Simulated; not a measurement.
# SnH₂+ (doublet): correlated methods under varied settings at distance Sn1–H2 = 2.298 Å

What do other methods and options give for SnH₂+ (doublet) at this geometry, and how long do they take?

Computed with an electronic-structure code, Gaussian basis. Level: the settings change from run to run.

25 further runs of the same task are left out: 6 for a known fault of the program, 19 that didn't finish.

## (1) What is computed

The geometry derives from a PBE0/def2-TZVP stationary point (not a proven minimum). One bond is set to the value named and the two fragments are kept rigid. No spin-orbit coupling is included. Elements past krypton take def2 core potentials.

3 atoms, charge 1, spin multiplicity 2.

Atoms are counted from 1 here; the program's logs count them from 0.

Bond lengths: Sn1–H3 1.655 Å.

## (2) MRCISD+Q(1,4)/def2-SVP

Input file in.yaml:

```yaml
crystal:
  periodic: [false, false, false]
  atoms:
    - {symbol: Sn, position_ang: [0.000000, 0.000000, 0.214200]}
    - {symbol: H, position_ang: [0.000000, 0.000000, -2.083800]}
    - {symbol: H, position_ang: [0.000000, 0.000000, 1.869600]}
basis:
  gaussian: {orbitals: def2-SVP}
total_charge: 1
magnetization: {spin_polarized: false, initial_magnetization: 1}
correlation: {method: fic_mrcisd_q, electrons: outside_noble_gas, active_space: {window: {electrons: 1, orbitals: 4}, states: [{multiplicity: 2, weights: [1, 1, 0.5, 0.5]}]}}
scf: {lower_state_search: full}
```

The run is started by

```
dft run in.yaml --threads 1 --pin off --events-out ev --progress --plain --max-ram 2393MiB
```

The program printed, shortened:

```text
Functional definition: HF
  name "HF"
  cite "Fock, Z. Phys. 61, 126 (1930) doi:10.1007/BF01340294"
  parent pbe
[...]
756 factors; integrals over basis functions are off by at most 2.0e-7 eV
[...]
mean field -5826.65891890 eV, -214.1257658185 hartree, gradient 6.6e-7 eV, S^2 0.750000; 8 other end points of the search recorded, 0 dependent functions left out
reference -5826.65891890 eV, -214.1257658185 hartree; 12, 11 occupied and 24, 25 virtual orbitals, 756 factors
state -5825.78941931 eV, -214.0938122978 hartree
state -5825.39744540 eV, -214.0794075221 hartree
state -5825.39605482 eV, -214.0793564192 hartree
state -5818.09953522 eV, -213.8112142699 hartree
contracted CI cycle   1: correlation 0.00000000 eV, 0.0000000000 hartree, residual 1.00e1 eV
contracted CI cycle   2: correlation -2.51026871 eV, -0.0922506734 hartree, residual 2.66e0 eV
contracted CI cycle   3: correlation -2.71564972 eV, -0.0997982864 hartree, residual 1.01e0 eV
contracted CI cycle   4: correlation -2.74343226 eV, -0.1008192760 hartree, residual 3.61e-1 eV
contracted CI cycle   5: correlation -2.74658237 eV, -0.1009350403 hartree, residual 1.23e-1 eV
contracted CI cycle   6: correlation -2.74695126 eV, -0.1009485969 hartree, residual 4.22e-2 eV
contracted CI cycle   7: correlation -2.74698928 eV, -0.1009499942 hartree, residual 1.27e-2 eV
contracted CI cycle   8: correlation -2.74699290 eV, -0.1009501272 hartree, residual 3.98e-3 eV
[...]
contracted CI cycle  48: correlation -1.70794054 eV, -0.0627656572 hartree, residual 1.71e-4 eV
contracted CI cycle  49: correlation -1.70794054 eV, -0.0627656571 hartree, residual 2.81e-4 eV
contracted CI cycle  50: correlation -1.70794054 eV, -0.0627656572 hartree, residual 1.05e-4 eV
contracted CI cycle  51: correlation -1.70794054 eV, -0.0627656572 hartree, residual 9.07e-5 eV
contracted CI cycle  52: correlation -1.70794054 eV, -0.0627656572 hartree, residual 2.38e-4 eV
contracted CI cycle  53: correlation -1.70794054 eV, -0.0627656572 hartree, residual 9.03e-5 eV
contracted CI cycle  54: correlation -1.70794054 eV, -0.0627656572 hartree, residual 4.08e-5 eV
contracted CI cycle  55: correlation -1.70794054 eV, -0.0627656572 hartree, residual 3.55e-5 eV
contracted CI cycle  56: correlation -1.70794054 eV, -0.0627656572 hartree, residual 6.56e-5 eV
contracted CI cycle  57: correlation -1.70794054 eV, -0.0627656572 hartree, residual 1.64e-5 eV
contracted CI cycle  58: correlation -1.70794054 eV, -0.0627656572 hartree, residual 1.01e-5 eV
contracted CI cycle  59: correlation -1.70794054 eV, -0.0627656572 hartree, residual 6.94e-5 eV
contracted CI cycle  60: correlation -1.70794054 eV, -0.0627656572 hartree, residual 6.60e-6 eV
contracted CI cycle  61: correlation -1.70794054 eV, -0.0627656572 hartree, residual 3.07e-6 eV
contracted CI cycle  62: correlation -1.70794054 eV, -0.0627656572 hartree, residual 4.78e-6 eV
contracted CI cycle  63: correlation -1.70794054 eV, -0.0627656572 hartree, residual 2.88e-6 eV
state -5818.09953522 eV, -213.8112142699 hartree; corrected -5821.11599007 eV, -213.9220669410 hartree
Total energy: -5827.34100993 eV, -214.1508322015 hartree
```

It took 2.5 s on 1 thread of Intel Xeon Platinum 8488C, shared host.

From the report: 2 determinants; active occupations (of the averaged states) 0.33, 0.33, 0.17, 0.17.

## (3) BCCD(T) on UHF/def2-SVP

Input file in.yaml:

```yaml
crystal:
  periodic: [false, false, false]
  atoms:
    - {symbol: Sn, position_ang: [0.000000, 0.000000, 0.214200]}
    - {symbol: H, position_ang: [0.000000, 0.000000, -2.083800]}
    - {symbol: H, position_ang: [0.000000, 0.000000, 1.869600]}
basis:
  gaussian: {orbitals: def2-SVP, fitting: {mean_field: def2-universal-jkfit}}
total_charge: 1
magnetization: {spin_polarized: true, initial_magnetization: 1}
correlation: {method: bccd_t, electrons: all}
```

Same command.

The program printed, shortened:

```text
Functional definition: HF
  name "HF"
  cite "Fock, Z. Phys. 61, 126 (1930) doi:10.1007/BF01340294"
  parent pbe
[...]
254 factors; integrals over basis functions are off by at most 5.2e-1 eV
[...]
mean field -5826.75245048 eV, -214.1292030406 hartree, gradient 4.3e-6 eV, S^2 0.774009; 8 other end points of the search recorded, 0 dependent functions left out
determinant -5826.75245048 eV, -214.1292030406 hartree, with singles and doubles -5829.77700905 eV, -214.2403535179 hartree
determinant -5826.11650313 eV, -214.1058324064 hartree, with singles and doubles -5829.14283356 eV, -214.2170479982 hartree
determinant -5825.70864104 eV, -214.0908437510 hartree, with singles and doubles -5829.08806984 eV, -214.2150354687 hartree
determinant -5825.57229330 eV, -214.0858330639 hartree, with singles and doubles -5829.19209128 eV, -214.2188581861 hartree
determinant -5824.10234532 eV, -214.0318134721 hartree, with singles and doubles -5826.69428117 eV, -214.1270653578 hartree
reference -5826.75245048 eV, -214.1292030406 hartree; 12, 11 occupied and 24, 25 virtual orbitals, 254 factors
second order -2.45712416 eV of doubles, -0.00000000 eV of singles
cycle   1  -3.02453913 eV  change   -3.1e-1 eV  update   1.5e-2
[...]
cycle   8  -3.03278804 eV  change    1.3e-5 eV  update   2.1e-5
perturbative correction -0.07501117 eV, -0.0027566098 hartree
Total energy: -5829.86024969 eV, -214.2434125549 hartree
```

Wall time 2.7 s (1 thread of Intel Xeon Platinum 8488C, shared host).

From the report: ⟨S²⟩ of the determinant 0.774 (pure doublet: 0.75); correlation -3.1078 eV; largest double amplitude 0.08.

## (4) HF/def2-SVPD

Input file in.yaml:

```yaml
crystal:
  periodic: [false, false, false]
  atoms:
    - {symbol: Sn, position_ang: [0.000000, 0.000000, 0.214200]}
    - {symbol: H, position_ang: [0.000000, 0.000000, -2.083800]}
    - {symbol: H, position_ang: [0.000000, 0.000000, 1.869600]}
basis:
  gaussian: {orbitals: def2-SVPD}
total_charge: 1
magnetization: {spin_polarized: false, initial_magnetization: 1}
hamiltonian: {xc: hf}
scf: {lower_state_search: light}
output: {forces: true, orbitals: {seedname: orbitals}}
```

The command is unchanged.

The program printed, shortened:

```text
Functional definition: HF
  name "HF"
  cite "Fock, Z. Phys. 61, 126 (1930) doi:10.1007/BF01340294"
  parent pbe
[...]
584 factors; integrals over basis functions are off by at most 3.7e-4 eV
[...]
mean field -5826.68321043 eV, -214.1266585155 hartree, gradient 9.5e-6 eV, S^2 0.750000; 0 other end points of the search recorded, 0 dependent functions left out
[...]
reference -5826.68321043 eV, -214.1266585155 hartree; 12, 11 occupied and 36, 37 virtual orbitals, 584 factors
Total energy: -5826.68321043 eV, -214.1266585155 hartree
Atom 0 at     0.000000     0.000000     0.214200 Å, force     0.000000    -0.000000    -0.649735 eV/Å
Atom 1 at     0.000000     0.000000    -2.083800 Å, force    -0.000000     0.000000    -1.145518 eV/Å
Atom 2 at     0.000000     0.000000     1.869600 Å, force     0.000000     0.000000     1.795254 eV/Å
Dipole moment:    -0.000000     0.000000     0.060249 e Å
```

Run time: 0.6 s. Hardware: 1 thread of Intel Xeon Platinum 8488C, shared host.

## (5) CCSDT/def2-SVP

Input file in.yaml:

```yaml
crystal:
  periodic: [false, false, false]
  atoms:
    - {symbol: Sn, position_ang: [0.000000, 0.000000, 0.214200]}
    - {symbol: H, position_ang: [0.000000, 0.000000, -2.083800]}
    - {symbol: H, position_ang: [0.000000, 0.000000, 1.869600]}
basis:
  gaussian: {orbitals: def2-SVP}
total_charge: 1
magnetization: {spin_polarized: false, initial_magnetization: 1}
hamiltonian: {xc: {name: r2SCAN}}
correlation: {method: ccsdt, electrons: outside_noble_gas}
```

The command is unchanged.

The program printed, shortened:

```text
Functional definition: r2SCAN
  name "r2SCAN"
  cite "Furness, Kaplan, Ning, Perdew & Sun, J. Phys. Chem. Lett. 11, 8208 (2020) doi:10.1021/acs.jpclett.0c02405"
  cite "Furness, Kaplan, Ning, Perdew & Sun, J. Phys. Chem. Lett. 11, 9248 (2020) doi:10.1021/acs.jpclett.0c03077"
  parent r2scan
[...]
756 factors; integrals over basis functions are off by at most 2.0e-7 eV
[...]
mean field -5854.40624447 eV, -215.1454612252 hartree, gradient 8.2e-6 eV, S^2 0.750000; 4 other end points of the search recorded, 0 dependent functions left out
[...]
9 core orbitals not correlated: weight in the atoms' cores, before any rotation towards them, 0.998 or more for the frozen orbitals, at most 0.001 for the correlated occupied ones
reference -5826.30716070 eV, -214.1128389429 hartree; 3, 2 occupied and 24, 25 virtual orbitals, 756 factors
second order -1.53326387 eV of doubles, -0.22742693 eV of singles
cycle   1  -2.10764188 eV  change   -3.5e-1 eV  update   6.0e-2
[...]
cycle  14  -2.32885410 eV  change    4.9e-7 eV  update   2.5e-7
Total energy: -5828.63601480 eV, -214.1984227524 hartree
```

It took 6 s on 1 thread of Intel Xeon Platinum 8488C, shared host.

From the report: correlation -2.3289 eV; T1 0.034; largest double amplitude 0.09. The orbitals are Kohn-Sham ones, so correlation energy and T1 don't compare with those on Hartree-Fock orbitals.

## (6) CCSD(T) on UHF/def2-SVP

Changes to in.yaml since step 5:

```diff
@@ -9,4 +9,5 @@
 total_charge: 1
-magnetization: {spin_polarized: false, initial_magnetization: 1}
-hamiltonian: {xc: {name: r2SCAN}}
-correlation: {method: ccsdt, electrons: outside_noble_gas}
+magnetization: {spin_polarized: true, initial_magnetization: 1}
+correlation: {method: ccsd_t, electrons: all}
+scf: {lower_state_search: off}
+output: {forces: true}
```

Launched as before.

The program printed, shortened:

```text
Functional definition: HF
  name "HF"
  cite "Fock, Z. Phys. 61, 126 (1930) doi:10.1007/BF01340294"
  parent pbe
[...]
444 factors; integrals over basis functions are off by at most 6.0e-4 eV
[...]
mean field -5826.75336815 eV, -214.1292367642 hartree, gradient 1.6e-6 eV, S^2 0.774004; 0 other end points of the search recorded, 0 dependent functions left out
reference -5826.75336815 eV, -214.1292367642 hartree; 12, 11 occupied and 24, 25 virtual orbitals, 444 factors
second order -2.45986230 eV of doubles, -0.00000000 eV of singles
cycle   1  -2.81044326 eV  change   -3.5e-1 eV  update   6.2e-2
[...]
cycle  16  -3.03920038 eV  change    1.9e-8 eV  update   2.2e-8
perturbative correction -0.06843951 eV, -0.0025151056 hartree
[...]
Total energy: -5829.86100804 eV, -214.2434404237 hartree
Atom 0 at     0.000000     0.000000     0.214200 Å, force     0.000000    -0.000000    -1.510922 eV/Å
Atom 1 at     0.000000     0.000000    -2.083800 Å, force     0.000000     0.000000    -0.434651 eV/Å
Atom 2 at     0.000000     0.000000     1.869600 Å, force    -0.000000    -0.000000     1.945573 eV/Å
Dipole moment:     0.000000    -0.000000     0.092198 e Å
Checks for a lower state left out: starts, cluster_reference, orbital_swaps, neighbouring_geometries, increment
```

Wall time 7 s (1 thread of Intel Xeon Platinum 8488C, shared host).

From the report: ⟨S²⟩ of the determinant 0.774 (pure doublet: 0.75); correlation -3.1076 eV; T1 0.008; largest double amplitude 0.08.

## (7) The runs in one table

Where basis and cores are those of an earlier FCI/def2-SVP run (-5828.7502 eV), and the state is the same kind, the miss against it is given.

```
                                          level         correlated  functions  energy (eV)  from FCI (meV)   time
MRCISD+Q(1,4)/def2-SVP (mean of several states)  outside noble gas         36   -5827.3410                  2.5 s
                        BCCD(T) on UHF/def2-SVP                all         36   -5829.8602                  2.7 s
                                   HF/def2-SVPD                            48   -5826.6832                  0.6 s
            CCSDT/def2-SVP (on r2SCAN orbitals)  outside noble gas         36   -5828.6360           114.2    6 s
                        CCSD(T) on UHF/def2-SVP                all         36   -5829.8610                    7 s
```

## (8) Summary of results

| quantity | value |
| --- | --- |
| runs | 5 |
| quickest | HF/def2-SVPD, 0.6 s |
| slowest | CCSD(T) on UHF/def2-SVP, 7 s |

What this shows: Total energies in different bases, with other cores or another treatment of relativity can't be set against each other. CCSD(T) on UHF/def2-SVP took 12 times as long as HF/def2-SVPD; the jobs differ in more than the method. Cores frozen from Kohn-Sham orbitals shift the total energy.
